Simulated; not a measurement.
**CoBr3: a trial structure relaxed**

The task: take a trial cell of CoBr3 to zero force and stress.

Program: an electronic-structure code. Level of theory: DFT PBE, scalar-relativistic, plane waves, PAW. These are calculated values, not measurements.

1 further run of the same task is left out (it didn't finish).

## (1) Starting point

Symmetry: Fm-3m, No. 225, cubic system. The conventional cell has a = 7.434 Å, b = 7.434 Å, c = 7.434 Å, α = 90.00°, β = 90.00°, γ = 90.00°. Around Co (site symmetry m-3m) lie 8 Br at 3.22 Å. Around Br (site symmetry -43m) lie 4 Co at 3.22 Å and 4 Br at 3.22 Å. Around Br (site symmetry m-3m) lie 8 Br at 3.22 Å.

Structure file:

```cif
data_structure
_symmetry_space_group_name_H-M 'P 1'
_symmetry_Int_Tables_number 1
_cell_length_a 5.2570
_cell_length_b 5.2570
_cell_length_c 5.2570
_cell_angle_alpha 60.000
_cell_angle_beta 60.000
_cell_angle_gamma 60.000
_cell_volume 102.73
loop_
_atom_site_label
_atom_site_type_symbol
_atom_site_fract_x
_atom_site_fract_y
_atom_site_fract_z
_atom_site_occupancy
Co1 Co 0.50000 0.50000 0.50000 1
Br1 Br 0.75000 0.75000 0.75000 1
Br2 Br 0.25000 0.25000 0.25000 1
Br3 Br 0.00000 0.00000 0.00000 1
```

The cell is invented: species swapped into a database cell of MnV3 (Fm-3m, No. 225), with Co on the Mn sites and Br on the V sites. The dimensions are guesses.

## (2) Probe: one point on a coarse mesh

The input, input.yaml:

```yaml
crystal:
  lattice:
    - [0.0, 3.7172272, 3.7172272]
    - [3.7172272, 0.0, 3.7172272]
    - [3.7172272, 3.7172272, 0.0]
  atoms:
    - { symbol: Co, position: [0.5, 0.5, 0.5], spin: 3.0 }
    - { symbol: Br, position: [0.75, 0.75, 0.75] }
    - { symbol: Br, position: [0.25, 0.25, 0.25] }
    - { symbol: Br, position: [0.0, 0.0, 0.0] }
basis:
  ecutwfc: 420
kpoints:
  mp_grid: { grid: [4, 4, 4] }
hamiltonian:
  xc: pbe
scf:
  occupations: { method: gaussian, width: 0.1 }
  lower_state_search: "off"
output:
  forces: true
  stress: true
  eigenvalues: true
  populations: true
magnetization:
  spin_polarized: true
```

On the command line:

```bash
$ dft run input.yaml --threads 1 --pin off --max-ram 2048MiB --backend cpu --events-out ev --progress --plain --runs-dir out
```

Output, cut to the lines that bear on the results:

```text
[...]
SCF converged after 21 iterations
an eigenvalue changed by more than its tolerance at an iteration that met the thresholds in force, so the SCF went on 1 time: the last check found none over its tolerance
Magnetization: 2.0225 μB (20.0113 up, 17.9887 down)
Absolute magnetization: 3.0087 μB (∫|ρ↑−ρ↓|, with the PAW one-centre terms)
Spin contamination: 0.6357 ħ² per cell (⟨S²⟩ above its minimum at these occupations)
Per-site moments (μB) at R_I (Å): [(2.4709138539947553, 1.3279254395708806), (-0.021440085710682663, 1.3279254395708806), (-0.021440085710682493, 1.3279254395708806), (-0.3683191357156189, 1.3279254395708806)]
Free energy (F): -13472.893437 eV
[...]
  atom   1  Co     0.00000000    -0.00000000    -0.00000000
  atom   2  Br    -0.00000000    -0.00000000     0.00000000
  atom   3  Br     0.00000000     0.00000000    -0.00000000
  atom   4  Br    -0.00000000     0.00000000    -0.00000000
[...]
--- Stress (GPa, compression-positive) ---
       -3.040722      -0.000000      -0.000000
        0.000000      -3.040722      -0.000000
        0.000000       0.000000      -3.040722
  P = ⅓ Tr σ = -3.0407 GPa (-30.407 kbar)
--- Band table (eV; the first three rows and the last of 16) ---
[... band rows left out ...]
[...]
--- Löwdin populations: 4 sites ---
  site symbol       q [e]    m [muB]
     0     Co     16.1077     2.4761
     1     Br      7.2628    -0.0179
     2     Br      7.2628    -0.0179
     3     Br      7.1807    -0.4117
  spilling = 0.004896 (of n_electrons = 38.000000)
```

Wall time 6.3 s (1 thread of Arm Neoverse V1, shared host); peak memory 0.35 GiB.

Site by site:

| atom | moment in the atom's sphere (μB) | Löwdin electrons |
| --- | --- | --- |
| Co1 | 2.47 | 16.11 |
| Br2 | -0.02 | 7.26 |
| Br3 | -0.02 | 7.26 |
| Br4 | -0.37 | 7.18 |

The Löwdin counts miss 0.19 of the 38 electrons, which the atomic orbitals do not span, so they are no charges.

Read-out: pressure -3.0 GPa, largest force 0.00 eV/Å, gap on this mesh none (metal). The relaxation goes to the converged mesh at once.

## (3) Relaxation on the finer mesh

The input, input.yaml:

```yaml
crystal:
  lattice:
    - [0.0, 3.7172272, 3.7172272]
    - [3.7172272, 0.0, 3.7172272]
    - [3.7172272, 3.7172272, 0.0]
  atoms:
    - { symbol: Co, position: [0.5, 0.5, 0.5], spin: 2.72 }
    - { symbol: Br, position: [0.75, 0.75, 0.75] }
    - { symbol: Br, position: [0.25, 0.25, 0.25] }
    - { symbol: Br, position: [0.0, 0.0, 0.0], spin: -0.41 }
basis:
  ecutwfc: 420
kpoints:
  mp_grid: { grid: [12, 12, 12] }
hamiltonian:
  xc: pbe
scf:
  occupations: { method: gaussian, width: 0.1 }
output:
  forces: true
  stress: true
  eigenvalues: true
  populations: true
magnetization:
  spin_polarized: true
relax:
  adjacent_minimum: "off"
  f_tol: 0.01
  max_steps: 80
  cell: { stress_tol: 0.05 }
```

On the command line:

```bash
$ dft run input.yaml --threads 1 --pin off --max-ram 2048MiB --backend cpu --events-out ev --progress --plain --runs-dir out
```

Output:

```text
Warning: RAYON_NUM_THREADS=1 ignored (pool sized by the plan → 1); use --threads N
Engine: dft, aarch64-unknown-linux-gnu
Pseudopotentials: kind: paw
Pseudopotential: Co, paw, valence charge 17, recommended cutoff 420 eV (normal), Co.paw
Pseudopotential: Br, paw, valence charge 7, recommended cutoff 420 eV (normal), Br.paw
Functional definition: PBE
  parameter kappa = 0.804
  parameter beta = 0.06672455060314922
  exchange = pbe_x(kappa = kappa, mu = beta*pi^2/3)
  correlation = pbe_c(beta = beta)
Crystal: 4 atoms, lattice volume = 102.728 Å³
Basis set: ecut = 420 eV, 1989 PW (Γ), exchange–correlation on 72×72×72 points (8 copies of the dense FFT grid, shifted against one another)
Bands: 25, of which v1, the nominal top of the filled ones, is band 19 counted from 1 (18 counted from 0)
Symmetry: 48 space group operations
Space group: Fm-3m (ITA 225), of the structure as read, at distance tolerance 4.7e-5 Å
Magnetic group: BNS 225.116 (UNI 1618), of the structure as read, at distance tolerance 4.7e-5 Å
k-points: 72 of 1728
Non-local potential: Co, projectors of the file, l = 0: 3, l = 1: 2, l = 2: 3, l = 3: 1
Non-local potential: Br, projectors of the file, l = 0: 2, l = 1: 2, l = 2: 2
PAW form: soft (Blöchl's): semilocal exchange-correlation on the pseudo side does not see the compensation charge
PAW one-centre angular grid: Co, 590 points (default); XC on 64 Gauss nodes
PAW one-centre angular grid: Br, 110 points (default); XC on 64 Gauss nodes
Initial density: superposition of atomic densities (chi_scale 0.1, normalization cell, long waves kept (reshape's long-wave potential 0.01 eV rms))
Starting moments: Σ|m| = 3.13 μB on 2 of 4 sites
Initial wavefunctions: pseudopotential atomic-orbital guess
Functional: x = pbe(κ = 0.804, μ = 0.2195149727645171), c = pbe(β = 0.06672455060314922)
SCF iter   1: F=—  HF=-13471.942359 eV  |F-HF|=—  |Δ(HF+E_count)|=         —  Δρ=7.57e-2 (↑3.41e-2 ↓7.57e-2)  dr2=1.10e1  dr2_m=4.93e-1  M=1.828 μB ∫|m|=2.460 μB  β_m=0.30  ethr=3.10e-3  ⟨swp⟩=6.8  Hψ=16202  notcnv=0
Mixer restart at iter 1: flushing history
preconditioner: auto → Kerker (q_TF=auto, 2.312 Å⁻¹)  [metal: Δε(μ)=0.003 eV  Ē_g=7.785 eV  σ=0.100 eV  W_gap=0.02  n_scr=14 (ndim 8)  ℏωp=20.1 eV  f_vac=0.000  D(μ)=9.50/eV (n_scr^D=112)]
spin=Collinear: Kerker preconditioning applied to the charge; magnetization (m = ρ↑ − ρ↓) channel mixes plain (no charge-response kernel on spin).
SCF iter   2: F=—  HF=-13472.686087 eV  |F-HF|=—  |Δ(HF+E_count)|=   7.44e-1  Δρ=2.61e-2 (↑1.11e-2 ↓2.61e-2)  dr2=8.49e-1  dr2_m=1.24e-1  M=2.095 μB ∫|m|=2.761 μB  β_m=0.34  ethr=3.10e-3  ⟨swp⟩=3.0  Hψ=8893  notcnv=0  defer=17
SCF iter   3: F=—  HF=-13472.777271 eV  |F-HF|=—  |Δ(HF+E_count)|=   9.12e-2  Δρ=1.77e-2 (↑7.91e-3 ↓1.77e-2)  dr2=3.24e-1  dr2_m=5.73e-2  M=2.056 μB ∫|m|=2.800 μB  β_m=0.56  ethr=2.23e-3  ⟨swp⟩=2.1  Hψ=5366  notcnv=0  defer=41
SCF iter   4: F=—  HF=-13472.834266 eV  |F-HF|=—  |Δ(HF+E_count)|=   5.70e-2  Δρ=1.14e-2 (↑3.85e-3 ↓1.14e-2)  dr2=1.57e-1  dr2_m=1.50e-2  M=2.040 μB ∫|m|=2.969 μB  β_m=0.78  ethr=8.52e-4  ⟨swp⟩=3.1  Hψ=6523  notcnv=0  defer=44
SCF iter   5: F=—  HF=-13472.883961 eV  |F-HF|=—  |Δ(HF+E_count)|=         —  Δρ=6.23e-3 (↑9.14e-4 ↓6.23e-3)  dr2=3.54e-2  dr2_m=7.62e-3  M=2.015 μB ∫|m|=3.044 μB  β_m=0.78  ethr=4.13e-4  ⟨swp⟩=2.1  Hψ=5882  notcnv=0  defer=99
Mixer restart at iter 5: flushing history
SCF iter   6: F=—  HF=-13472.893283 eV  |F-HF|=—  |Δ(HF+E_count)|=   9.32e-3  Δρ=3.38e-3 (↑3.38e-3 ↓3.01e-3)  dr2=1.93e-2  dr2_m=8.63e-5  M=2.012 μB ∫|m|=3.008 μB  β_m=0.66  ethr=9.32e-5  ⟨swp⟩=2.0  Hψ=7309  notcnv=0  defer=108
SCF iter   7: F=—  HF=-13472.887815 eV  |F-HF|=—  |Δ(HF+E_count)|=   5.47e-3  Δρ=2.24e-3 (↑4.55e-4 ↓2.24e-3)  dr2=8.29e-3  dr2_m=7.97e-4  M=2.012 μB ∫|m|=3.055 μB  β_m=0.66  ethr=5.09e-5  ⟨swp⟩=2.0  Hψ=7356  notcnv=0  defer=75
SCF iter   8: F=—  HF=-13472.887064 eV  |F-HF|=—  |Δ(HF+E_count)|=   7.51e-4  Δρ=5.97e-4 (↑2.63e-4 ↓5.97e-4)  dr2=9.06e-4  dr2_m=3.90e-5  M=2.011 μB ∫|m|=3.043 μB  β_m=0.76  ethr=2.18e-5  ⟨swp⟩=1.2  Hψ=3683  notcnv=0  defer=75
SCF iter   9: F=—  HF=-13472.886975 eV  |F-HF|=—  |Δ(HF+E_count)|=   8.88e-5  Δρ=1.44e-4 (↑8.58e-5 ↓1.44e-4)  dr2=4.25e-5  dr2_m=2.41e-6  M=2.011 μB ∫|m|=3.034 μB  β_m=0.88  ethr=2.38e-6  ⟨swp⟩=2.0  Hψ=4208  notcnv=0  defer=75
SCF iter  10: F=—  HF=-13472.887023 eV  |F-HF|=—  |Δ(HF+E_count)|=   4.81e-5  Δρ=4.45e-5 (↑3.55e-5 ↓4.45e-5)  dr2=5.66e-6  dr2_m=7.04e-7  M=2.011 μB ∫|m|=3.033 μB  β_m=0.94  ethr=1.12e-7  ⟨swp⟩=2.1  Hψ=4711  notcnv=0  defer=75
SCF iter  11: F=—  HF=-13472.887028 eV  |F-HF|=—  |Δ(HF+E_count)|=   5.40e-6  Δρ=1.60e-5 (↑1.60e-5 ↓1.33e-5)  dr2=5.82e-7  dr2_m=1.24e-7  M=2.011 μB ∫|m|=3.033 μB  β_m=0.96  ethr=1.49e-8  ⟨swp⟩=2.7  Hψ=6298  notcnv=0  defer=75
SCF iter  12: F=—  HF=-13472.887029 eV  |F-HF|=—  |Δ(HF+E_count)|=   5.19e-7  Δρ=3.51e-6 (↑3.51e-6 ↓2.56e-6)  dr2=7.53e-8  dr2_m=1.26e-9  M=2.011 μB ∫|m|=3.032 μB  β_m=0.98  ethr=1.53e-9  ⟨swp⟩=2.2  Hψ=6072  notcnv=0  defer=75
SCF iter  13: F=-13472.887029 eV  HF=-13472.887029 eV  |F-HF|=7.92e-8  |Δ(HF+E_count)|=   5.81e-9  Δρ=8.13e-6 (↑1.36e-6 ↓8.13e-6)  dr2=9.33e-8  dr2_m=1.12e-8  M=2.011 μB ∫|m|=3.032 μB  ethr=1.98e-10  ⟨swp⟩=4.7  Hψ=12999  notcnv=0
SCF 1 converged in 13 iterations: F = -13472.887029 eV  dr2 = 9.33e-8
relax step   1: F+E_penalty+E_count = -13472.88702876 eV  Δ(F+E_penalty+E_count) = +0.000e0 eV  max|allowed force component| = 9.252e-18 eV/Å  Δτ_max = 0.0000 Å  P = -2.978 GPa  Ω = 102.728 Å³  (13 SCF iters, dr2 threshold 1.00e-7 eV, accepted)
[... 19 lines left out ...]
relax step   2: F+E_penalty+E_count = -13472.98479747 eV  Δ(F+E_penalty+E_count) = -9.777e-2 eV  max|allowed force component| = 4.395e-17 eV/Å  Δτ_max = 0.0000 Å  P = -1.035 GPa  Ω = 95.325 Å³  energy of the carried Pulay correction = +1.553e-3 eV  (10 SCF iters, dr2 threshold 4.00e-7 eV, accepted)
[... 16 lines left out ...]
relax step   3: F+E_penalty+E_count = -13472.99461631 eV  Δ(F+E_penalty+E_count) = -9.819e-3 eV  max|allowed force component| = 4.279e-17 eV/Å  Δτ_max = 0.0000 Å  P = +0.261 GPa  Ω = 91.801 Å³  energy of the carried Pulay correction = +2.334e-3 eV  (10 SCF iters, dr2 threshold 4.00e-7 eV, accepted)
[... 13 lines left out ...]
relax step   4: F+E_penalty+E_count = -13472.99499795 eV  Δ(F+E_penalty+E_count) = -3.816e-4 eV  max|allowed force component| = 4.510e-17 eV/Å  Δτ_max = 0.0000 Å  P = +0.003 GPa  Ω = 92.444 Å³  energy of the carried Pulay correction = +2.189e-3 eV  (8 SCF iters, dr2 threshold 1.70e-7 eV, accepted)
[... 16 lines left out ...]
relax step   5: F+E_penalty+E_count = -13472.99255241 eV  Δ(F+E_penalty+E_count) = +2.446e-3 eV  max|allowed force component| = 4.742e-17 eV/Å  Δτ_max = 0.0000 Å  P = +0.010 GPa  Ω = 92.444 Å³  stress off target by 1.04e-2 GPa  SCF on the basis re-selected at this cell (its energy is not comparable with the rows above)  (11 SCF iters)
basis re-selected at this cell: Δ(F+E_penalty+E_count) = +2.446e-3 eV, ΔP = +0.007 GPa vs the last step (what re-selecting the basis moved, of the pressure what is left beyond the Pulay correction that the steps carried, after the strain that the cell walked since its last selection, with what the two solves' SCF thresholds leave and, on support functions, any second-order correction that the steps lacked; it is no measure of the basis error at this ecutwfc). This SCF's stress stands 1.04e-2 GPa from its target on what of the cell is left free (relax.cell.stress_tol is 5.00e-2 GPa) and its largest allowed force component is 4.74e-17 eV/Å (relax.f_tol is 1.00e-2 eV/Å): within both
SCF converged after 11 iterations
Magnetization: 2.0273 μB (20.0136 up, 17.9864 down)
Absolute magnetization: 2.9357 μB (∫|ρ↑−ρ↓|, with the PAW one-centre terms)
Spin contamination: 0.6186 ħ² per cell (⟨S²⟩ above its minimum at these occupations)
Per-site moments (μB) at R_I (Å): [(2.43178225716144, 1.282046227747342), (-0.018862357044120287, 1.282046227747342), (-0.018862357044120166, 1.282046227747342), (-0.3275298788514015, 1.282046227747342)]
Free energy (F): -13472.992552 eV
Harris-Foulkes:  -13472.992552 eV  (|F-HF|=7.28e-12)
Internal energy: -13472.975341 eV  (E = F + TS)
E sigma→0 (E₀):  -13472.983946 eV
Entropy (-TS):   -0.017212 eV (-4.303 meV/atom)
Fermi energy:    6.258022 eV
--- Per-component energies (eV) ---
  E_band       = -444.527106
  E_kinetic    = 837.622340
  E_local      = -4821.608457  (includes V_loc(G=0)·N_el)
  E_nonlocal   = 682.063100
  E_hartree    = 1948.208550
  E_xc         = -942.347768
  E_vxc        = -502.725549  (∫ρ·V_xc dr)
  E_paw        = -8263.869832  (= ΣΔE_a)
  E_vpaw       = -536.295592  (= ΣTr[D̂ρ^β])
  E_aug_tail   = 0.000158  (compensation charges beyond the density's cutoff)
  E_ewald      = -2913.043432
  E_smearing   = -0.017212  (= −TS)
  E_closure    = -0.000000  (closes the sum)
  Σ components = -13472.992552   (vs F -13472.992552, Δ=0.00e0)
--- Forces (eV/Å), atoms counted from 1 ---
  atom   1  Co     0.00000000    -0.00000000    -0.00000000
  atom   2  Br    -0.00000000    -0.00000000     0.00000000
  atom   3  Br     0.00000000     0.00000000    -0.00000000
  atom   4  Br    -0.00000000     0.00000000    -0.00000000
  max |Σ_I F_I| component: 1.85e-17 eV/Å
--- Stress (GPa, compression-positive) ---
        0.010397       0.000000       0.000000
        0.000000       0.010397       0.000000
        0.000000       0.000000       0.010397
  P = ⅓ Tr σ = 0.0104 GPa (0.104 kbar)
--- Band table (eV; the first three rows and the last of 144) ---
  k-point 0 ↑: bands = ["-90.2194", "-53.5222", "-53.5222", "-53.5222", "-9.3866", "-7.7106", "-6.7366", "2.2932", "2.2932", "2.2932", "3.3202", "3.3202", "3.3202", "4.1820", "4.1820", "4.2287", "4.2287", "4.2287", "5.4859", "5.4859", "5.4859", "7.0141", "12.7696", "12.7696", "12.8227"]
  k-point 1 ↑: bands = ["-90.2194", "-53.5222", "-53.5222", "-53.5222", "-9.3555", "-7.7280", "-6.7675", "2.2293", "2.2819", "2.2819", "3.2948", "3.2948", "3.4776", "4.0932", "4.1906", "4.1906", "4.2217", "4.2217", "5.3688", "5.5354", "5.5354", "7.3775", "12.4987", "12.4987", "12.6125"]
  k-point 2 ↑: bands = ["-90.2194", "-53.5222", "-53.5222", "-53.5222", "-9.2642", "-7.7798", "-6.8543", "2.1480", "2.2495", "2.2495", "3.2495", "3.2495", "3.5811", "3.9535", "4.0958", "4.0958", "4.2932", "4.2932", "5.3406", "5.6811", "5.6811", "8.0340", "12.2397", "12.2968", "12.2968"]
  k-point 71 ↓: bands = ["-87.4383", "-50.7962", "-50.7962", "-50.7962", "-8.2297", "-8.2297", "-8.0424", "0.8891", "2.3789", "2.3789", "2.8017", "4.8244", "5.1096", "5.1475", "5.5605", "5.6750", "5.6750", "5.8763", "6.7752", "6.7752", "6.8502", "9.2610", "12.8622", "12.8622", "12.9941"]
--- Relaxed structure (4 steps of the walk, 4 accepted, 1 SCFs on fresh bases) ---
  F+E_penalty+E_count = -13472.99255241 eV   max|allowed force component| = 4.742e-17 eV/Å   (the final SCF, on the basis selected at the relaxed cell)
  cell:  # Å, volume = 92.4437 Å³
    - [-1.5031347551203505e-33, 3.588798713713804, 3.588798713713804]
    - [3.588798713713804, -7.006136491069921e-34, 3.588798713713804]
    - [3.588798713713804, 3.588798713713804, 5.732293537007539e-34]
  atoms:
    - { symbol: Co, position: [0.5, 0.5, 0.5] }
    - { symbol: Br, position: [0.75, 0.75, 0.75] }
    - { symbol: Br, position: [0.25, 0.25, 0.25] }
    - { symbol: Br, position: [-1.4087445557697273e-33, 8.76333290846124e-34, 1.1329592984195385e-33] }
--- Löwdin populations: 4 sites ---
  site symbol       q [e]    m [muB]
     0     Co     16.1409     2.4351
     1     Br      7.2329    -0.0134
     2     Br      7.2329    -0.0134
     3     Br      7.1710    -0.3731
  spilling = 0.005852 (of n_electrons = 38.000000)
```

Run time: 2.2 min. Hardware: 1 thread of Arm Neoverse V1, shared host; peak memory 0.57 GiB.

Step by step:

| step | energy from step 1 (eV/cell) | largest force component (eV/Å) | pressure (GPa) | volume (Å³) |
| --- | --- | --- | --- | --- |
| 1 | 0.0000 | 0.0000 | -2.98 | 102.73 |
| 2 | -0.0978 | 0.0000 | -1.04 | 95.33 |
| 3 | -0.1076 | 0.0000 | 0.26 | 91.80 |
| 4 | -0.1080 | 0.0000 | 0.00 | 92.44 |
| 5 | -0.1055 | 0.0000 | 0.01 | 92.44 |

Step 1 is the start. Step 5 repeats the geometry before it on a plane-wave basis chosen anew for that cell, so its energy need not be comparable with the rows above.

Lengths and angles in the start's conventional setting:

|  | before | after | change |
| --- | --- | --- | --- |
| a (Å) | 7.434 | 7.178 | -3.5 % |
| b (Å) | 7.434 | 7.178 | -3.5 % |
| c (Å) | 7.434 | 7.178 | -3.5 % |
| volume (Å³/atom) | 25.68 | 23.11 | -10.0 % |
| shortest distance (Å) | 3.219 | 3.108 | -3.5 % |
| space group (0.01 Å) | Fm-3m | Fm-3m | same |

Forces and stress were held to the start's 48 operations: a distortion of lower symmetry was not tested.

Site by site:

| atom | moment in the atom's sphere (μB) | Löwdin electrons |
| --- | --- | --- |
| Co1 | 2.43 | 16.14 |
| Br2 | -0.02 | 7.23 |
| Br3 | -0.02 | 7.23 |
| Br4 | -0.33 | 7.17 |

The Löwdin counts miss 0.22 of the 38 electrons, which the atomic orbitals do not span, so they are no charges.

(Continued in part 2 of 3.)
